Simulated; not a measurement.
**Pb: biaxial against axial strain**

Aim: for Pb, strain the cell in the xy plane and along z independently.

This is Pb in the hcp structure; at room conditions it is fcc.

Computed with an electronic-structure code (DFT PBEsol, scalar-relativistic, plane waves, PAW, unless a step's input says otherwise).

## Step 1: The system as given

Symmetry: P6_3/mmc, No. 194, hexagonal system. The conventional cell has a = 3.480 Å, b = 3.480 Å, c = 5.590 Å, α = 90.00°, β = 90.00°, γ = 120.00°. Pb (site symmetry -6m2) is surrounded by 12 Pb at 3.44 to 3.48 Å.

As a file:

```cif
data_structure
_symmetry_space_group_name_H-M 'P6_3/mmc'
_symmetry_Int_Tables_number 194
_cell_length_a 3.4800
_cell_length_b 3.4800
_cell_length_c 5.5900
_cell_angle_alpha 90.000
_cell_angle_beta 90.000
_cell_angle_gamma 120.000
_cell_volume 58.63
loop_
_atom_site_label
_atom_site_type_symbol
_atom_site_symmetry_multiplicity
_atom_site_Wyckoff_symbol
_atom_site_fract_x
_atom_site_fract_y
_atom_site_fract_z
_atom_site_occupancy
Pb1 Pb 2 c 0.33333 0.66667 0.25000 1
```

No relaxation comes first: the listed cell is the starting point.

## Step 2: The undisturbed cell

input.yaml reads:

```yaml
crystal:
  lattice:
    - [3.4800006906, 0.0, 0.0]
    - [-1.7400003453, 3.0137690032, 0.0]
    - [0.0, 0.0, 5.59]
  atoms:
    - { symbol: Pb, position: [0.3333333333, 0.6666666667, 0.25] }
    - { symbol: Pb, position: [0.6666666667, 0.3333333333, 0.75] }
basis:
  ecutwfc: 420
kpoints:
  mp_grid: { grid: [15, 15, 10] }
hamiltonian:
  xc: pbesol
scf:
  occupations: { method: gaussian, width: 0.15 }
output:
  forces: true
  stress: true
  eigenvalues: true
```

Started as:

```
> dft run input.yaml --threads 1 --pin off --max-ram 1228MiB --backend cpu --events-out ev --progress --plain --runs-dir out
```

Output (excerpt; [...] marks lines left out):

```text
Warning: RAYON_NUM_THREADS=1 ignored (pool sized by the plan → 1); use --threads N
[...]
Pseudopotentials: kind: paw
Pseudopotential: Pb, paw, valence charge 14, recommended cutoff 420 eV (normal), Pb.paw
Functional definition: PBEsol
[...]
Crystal: 2 atoms, lattice volume = 58.627 Å³
Basis set: ecut = 420 eV, 1117 PW (Γ), exchange–correlation on 48×48×80 points (8 copies of the dense FFT grid, shifted against one another)
Bands: 18, of which v1, the nominal top of the filled ones, is band 14 counted from 1 (13 counted from 0)
Symmetry: 24 space group operations
Space group: P63/mmc (ITA 194), of the structure as read, at distance tolerance 3.9e-5 Å
k-points: 162 of 2250
[...]
SCF iter   1: F=—  HF=-23509.866515 eV  |F-HF|=—  |Δ(HF+E_count)|=         —  Δρ=2.14e-3  dr2=2.49e-3  ethr=1.77e-3  ⟨swp⟩=5.7  Hψ=13310  notcnv=0
[...]
SCF iter   7: F=-23509.863671 eV  HF=-23509.863671 eV  |F-HF|=5.35e-9  |Δ(HF+E_count)|=   5.70e-8  Δρ=3.67e-6  dr2=6.08e-9  ethr=3.57e-10  ⟨swp⟩=5.9  Hψ=13195  notcnv=0
[...]
SCF converged after 7 iterations
Free energy (F): -23509.863671 eV
[...]
E sigma→0 (E₀):  -23509.857947 eV
Entropy (-TS):   -0.011449 eV (-5.724 meV/atom)
Fermi energy:    11.250967 eV
[...]
--- Forces (eV/Å), atoms counted from 1 ---
  atom   1  Pb     0.00000000    -0.00000000     0.00000000
  atom   2  Pb    -0.00000000     0.00000000     0.00000000
[...]
--- Stress (GPa, compression-positive) ---
        0.270092       0.000000       0.000000
       -0.000000       0.270092       0.000000
        0.000000       0.000000       2.520038
  P = ⅓ Tr σ = 1.0201 GPa (10.201 kbar)
--- Band table (eV; the first three rows and the last of 162) ---
  k-point 0: bands = ["-5.7767", "-5.7265", "-5.7170", "-5.7170", "-5.6918", "-5.6918", "-5.6464", "-5.6464", "-5.4476", "-5.4476", "-0.7045", "3.2834", "6.9488", "16.8507", "16.8507", "18.7585", "18.7585", "19.4325"]
[...]
```

Run time: 9.9 s. Hardware: 1 thread of an Arm CPU, shared host; peak memory 0.4 GiB.

The reference gives a free energy of -23509.8637 eV, pressure 1.02 GPa, largest force 0.000 eV/Å and gap on the mesh none (metal).

## Step 3: The scan: biaxial against axial strain

The cell is strained by p along both x and y and by q along z, with fractional coordinates fixed.

## Step 4: Point p = -0.050, q = -0.050

Edit input.yaml of step 2 so:

```diff
@@ -2,5 +2,5 @@
   lattice:
-    - [3.4800006906, 0.0, 0.0]
-    - [-1.7400003453, 3.0137690032, 0.0]
-    - [0.0, 0.0, 5.59]
+    - [3.306000656, 0.0, 0.0]
+    - [-1.653000328, 2.8630805531, 0.0]
+    - [0.0, 0.0, 5.3105]
   atoms:
```

Started as:

```
> dft run input.yaml --threads 1 --pin off --max-ram 1228MiB --backend cpu --events-out ev --progress --plain --runs-dir out
```

Output (excerpt; [...] marks lines left out):

```text
Warning: RAYON_NUM_THREADS=1 ignored (pool sized by the plan → 1); use --threads N
[...]
Pseudopotentials: kind: paw
Pseudopotential: Pb, paw, valence charge 14, recommended cutoff 420 eV (normal), Pb.paw
Functional definition: PBEsol
[...]
Crystal: 2 atoms, lattice volume = 50.266 Å³
Basis set: ecut = 420 eV, 989 PW (Γ), exchange–correlation on 48×48×72 points (8 copies of the dense FFT grid, shifted against one another)
Bands: 18, of which v1, the nominal top of the filled ones, is band 14 counted from 1 (13 counted from 0)
Symmetry: 24 space group operations
Space group: P63/mmc (ITA 194), of the structure as read, at distance tolerance 3.7e-5 Å
k-points: 162 of 2250
[...]
SCF iter   1: F=—  HF=-23509.552830 eV  |F-HF|=—  |Δ(HF+E_count)|=         —  Δρ=2.93e-3  dr2=3.47e-3  ethr=1.77e-3  ⟨swp⟩=5.8  Hψ=14111  notcnv=0
[...]
SCF iter   7: F=-23509.549286 eV  HF=-23509.549286 eV  |F-HF|=1.02e-8  |Δ(HF+E_count)|=   3.39e-7  Δρ=6.01e-6  dr2=1.26e-8  ethr=3.57e-10  ⟨swp⟩=5.6  Hψ=15501  notcnv=0
[...]
SCF converged after 7 iterations
Free energy (F): -23509.549286 eV
[...]
E sigma→0 (E₀):  -23509.542522 eV
Entropy (-TS):   -0.013528 eV (-6.764 meV/atom)
Fermi energy:    13.820346 eV
[...]
--- Forces (eV/Å), atoms counted from 1 ---
  atom   1  Pb    -0.00000000    -0.00000000     0.00000000
  atom   2  Pb    -0.00000000     0.00000000     0.00000000
[...]
--- Stress (GPa, compression-positive) ---
       11.544527       0.000000       0.000000
        0.000000      11.544527       0.000000
        0.000000       0.000000      14.631923
  P = ⅓ Tr σ = 12.5737 GPa (125.737 kbar)
--- Band table (eV; the first three rows and the last of 162) ---
  k-point 0: bands = ["-3.4879", "-3.3656", "-3.3451", "-3.3451", "-3.3028", "-3.3028", "-3.2368", "-3.2368", "-2.9326", "-2.9326", "0.6360", "5.7029", "8.6538", "20.2937", "20.2937", "22.5641", "22.5641", "23.0437"]
[...]
```

Run time: 8.5 s. Hardware: 1 thread of an Arm CPU, shared host; peak memory 0.39 GiB.

## Step 5: p = -0.050, q = 0.000

Edit input.yaml of step 4 so:

```diff
@@ -4,3 +4,3 @@
     - [-1.653000328, 2.8630805531, 0.0]
-    - [0.0, 0.0, 5.3105]
+    - [0.0, 0.0, 5.59]
   atoms:
```

Started as:

```
> dft run input.yaml --threads 1 --pin off --max-ram 1228MiB --backend cpu --events-out ev --progress --plain --runs-dir out
```

Output (excerpt; [...] marks lines left out):

```text
[...]
SCF converged after 7 iterations
Free energy (F): -23509.724397 eV
[...]
E sigma→0 (E₀):  -23509.719487 eV
Entropy (-TS):   -0.009819 eV (-4.910 meV/atom)
Fermi energy:    12.923876 eV
[...]
--- Forces (eV/Å), atoms counted from 1 ---
  atom   1  Pb     0.00000000     0.00000000     0.00000000
  atom   2  Pb    -0.00000000    -0.00000000     0.00000000
[...]
--- Stress (GPa, compression-positive) ---
        8.413148      -0.000000       0.000000
       -0.000000       8.413148      -0.000000
        0.000000      -0.000000       6.516035
  P = ⅓ Tr σ = 7.7808 GPa (77.808 kbar)
--- Band table (eV; the first three rows and the last of 162) ---
  k-point 0: bands = ["-4.2880", "-4.2343", "-4.1865", "-4.1865", "-4.1571", "-4.1571", "-4.0295", "-4.0295", "-3.8190", "-3.8190", "0.1681", "4.3317", "7.9188", "19.7641", "19.7641", "20.7707", "21.7423", "21.7423"]
[...]
```

Run time: 8.6 s. Hardware: 1 thread of an Arm CPU, shared host; peak memory 0.39 GiB.

## Step 6: p = -0.050, q = 0.050

Edit input.yaml of step 5 so:

```diff
@@ -4,3 +4,3 @@
     - [-1.653000328, 2.8630805531, 0.0]
-    - [0.0, 0.0, 5.59]
+    - [0.0, 0.0, 5.8695]
   atoms:
```

Started as:

```
> dft run input.yaml --threads 1 --pin off --max-ram 1228MiB --backend cpu --events-out ev --progress --plain --runs-dir out
```

Output (excerpt; [...] marks lines left out):

```text
[...]
SCF converged after 6 iterations
Free energy (F): -23509.780342 eV
[...]
E sigma→0 (E₀):  -23509.773684 eV
Entropy (-TS):   -0.013317 eV (-6.658 meV/atom)
Fermi energy:    12.121086 eV
[...]
--- Forces (eV/Å), atoms counted from 1 ---
  atom   1  Pb     0.00000000    -0.00000000     0.00000000
  atom   2  Pb    -0.00000000     0.00000000     0.00000000
[...]
--- Stress (GPa, compression-positive) ---
        6.180132      -0.000000       0.000000
       -0.000000       6.180132       0.000000
        0.000000       0.000000       1.027567
  P = ⅓ Tr σ = 4.4626 GPa (44.626 kbar)
--- Band table (eV; the first three rows and the last of 162) ---
  k-point 0: bands = ["-5.0382", "-5.0260", "-4.9607", "-4.9607", "-4.9404", "-4.9404", "-4.7710", "-4.7710", "-4.6267", "-4.6267", "-0.2737", "3.1354", "7.2892", "18.5409", "19.2681", "19.2681", "20.9716", "20.9716"]
[...]
```

Wall time 8.5 s (1 thread of an Arm CPU, shared host); peak memory 0.4 GiB.

## Step 7: p = 0.000, q = -0.050

Edit input.yaml of step 6 so:

```diff
@@ -2,5 +2,5 @@
   lattice:
-    - [3.306000656, 0.0, 0.0]
-    - [-1.653000328, 2.8630805531, 0.0]
-    - [0.0, 0.0, 5.8695]
+    - [3.4800006906, 0.0, 0.0]
+    - [-1.7400003453, 3.0137690032, 0.0]
+    - [0.0, 0.0, 5.3105]
   atoms:
```

Started as:

```
> dft run input.yaml --threads 1 --pin off --max-ram 1228MiB --backend cpu --events-out ev --progress --plain --runs-dir out
```

Output (excerpt; [...] marks lines left out):

```text
[...]
SCF converged after 7 iterations
Free energy (F): -23509.780386 eV
[...]
E sigma→0 (E₀):  -23509.773808 eV
Entropy (-TS):   -0.013158 eV (-6.579 meV/atom)
Fermi energy:    12.094820 eV
[...]
--- Forces (eV/Å), atoms counted from 1 ---
  atom   1  Pb    -0.00000000    -0.00000000    -0.00000000
  atom   2  Pb     0.00000000     0.00000000     0.00000000
[...]
--- Stress (GPa, compression-positive) ---
        2.944242      -0.000000       0.000000
        0.000000       2.944242       0.000000
        0.000000       0.000000       6.379296
  P = ⅓ Tr σ = 4.0893 GPa (40.893 kbar)
--- Band table (eV; the first three rows and the last of 162) ---
  k-point 0: bands = ["-5.0517", "-4.9509", "-4.9509", "-4.9405", "-4.9287", "-4.9287", "-4.9155", "-4.9155", "-4.6461", "-4.6461", "-0.2885", "4.5459", "7.6376", "17.3241", "17.3241", "19.5221", "19.5221", "20.5400"]
[...]
```

Run time: 9.8 s. Hardware: 1 thread of an Arm CPU, shared host; peak memory 0.4 GiB.

## Step 8: Point p = 0.000, q = 0.050

Edit input.yaml of step 7 so:

```diff
@@ -4,3 +4,3 @@
     - [-1.7400003453, 3.0137690032, 0.0]
-    - [0.0, 0.0, 5.3105]
+    - [0.0, 0.0, 5.8695]
   atoms:
```

Started as:

```
> dft run input.yaml --threads 1 --pin off --max-ram 1228MiB --backend cpu --events-out ev --progress --plain --runs-dir out
```

Output (excerpt; [...] marks lines left out):

```text
Warning: RAYON_NUM_THREADS=1 ignored (pool sized by the plan → 1); use --threads N
[...]
Pseudopotentials: kind: paw
Pseudopotential: Pb, paw, valence charge 14, recommended cutoff 420 eV (normal), Pb.paw
Functional definition: PBEsol
[...]
Crystal: 2 atoms, lattice volume = 61.559 Å³
Basis set: ecut = 420 eV, 1201 PW (Γ), exchange–correlation on 48×48×80 points (8 copies of the dense FFT grid, shifted against one another)
Bands: 18, of which v1, the nominal top of the filled ones, is band 14 counted from 1 (13 counted from 0)
Symmetry: 24 space group operations
Space group: P63/mmc (ITA 194), of the structure as read, at distance tolerance 3.9e-5 Å
k-points: 162 of 2250
[...]
SCF iter   1: F=—  HF=-23509.869323 eV  |F-HF|=—  |Δ(HF+E_count)|=         —  Δρ=1.87e-3  dr2=1.93e-3  ethr=1.77e-3  ⟨swp⟩=5.7  Hψ=13069  notcnv=0
[...]
SCF iter   7: F=-23509.866818 eV  HF=-23509.866818 eV  |F-HF|=3.14e-8  |Δ(HF+E_count)|=   2.78e-7  Δρ=7.66e-6  dr2=3.45e-8  ethr=3.57e-10  ⟨swp⟩=5.4  Hψ=14162  notcnv=0
[...]
SCF converged after 7 iterations
Free energy (F): -23509.866818 eV
[...]
E sigma→0 (E₀):  -23509.861379 eV
Entropy (-TS):   -0.010878 eV (-5.439 meV/atom)
Fermi energy:    10.511536 eV
[...]
--- Forces (eV/Å), atoms counted from 1 ---
  atom   1  Pb     0.00000000    -0.00000000     0.00000000
  atom   2  Pb     0.00000000     0.00000000     0.00000000
[...]
--- Stress (GPa, compression-positive) ---
       -0.959177       0.000000       0.000000
       -0.000000      -0.959177       0.000000
        0.000000       0.000000      -1.950823
  P = ⅓ Tr σ = -1.2897 GPa (-12.897 kbar)
--- Band table (eV; the first three rows and the last of 162) ---
  k-point 0: bands = ["-6.4658", "-6.4540", "-6.4218", "-6.4218", "-6.4041", "-6.4041", "-6.3257", "-6.3257", "-6.1874", "-6.1874", "-1.0997", "2.1795", "6.3547", "16.4038", "16.4038", "17.3837", "18.0430", "18.0430"]
[...]
```

Wall time 10 s (1 thread of an Arm CPU, shared host); peak memory 0.41 GiB.

(Part 1 of 2 ends here.)
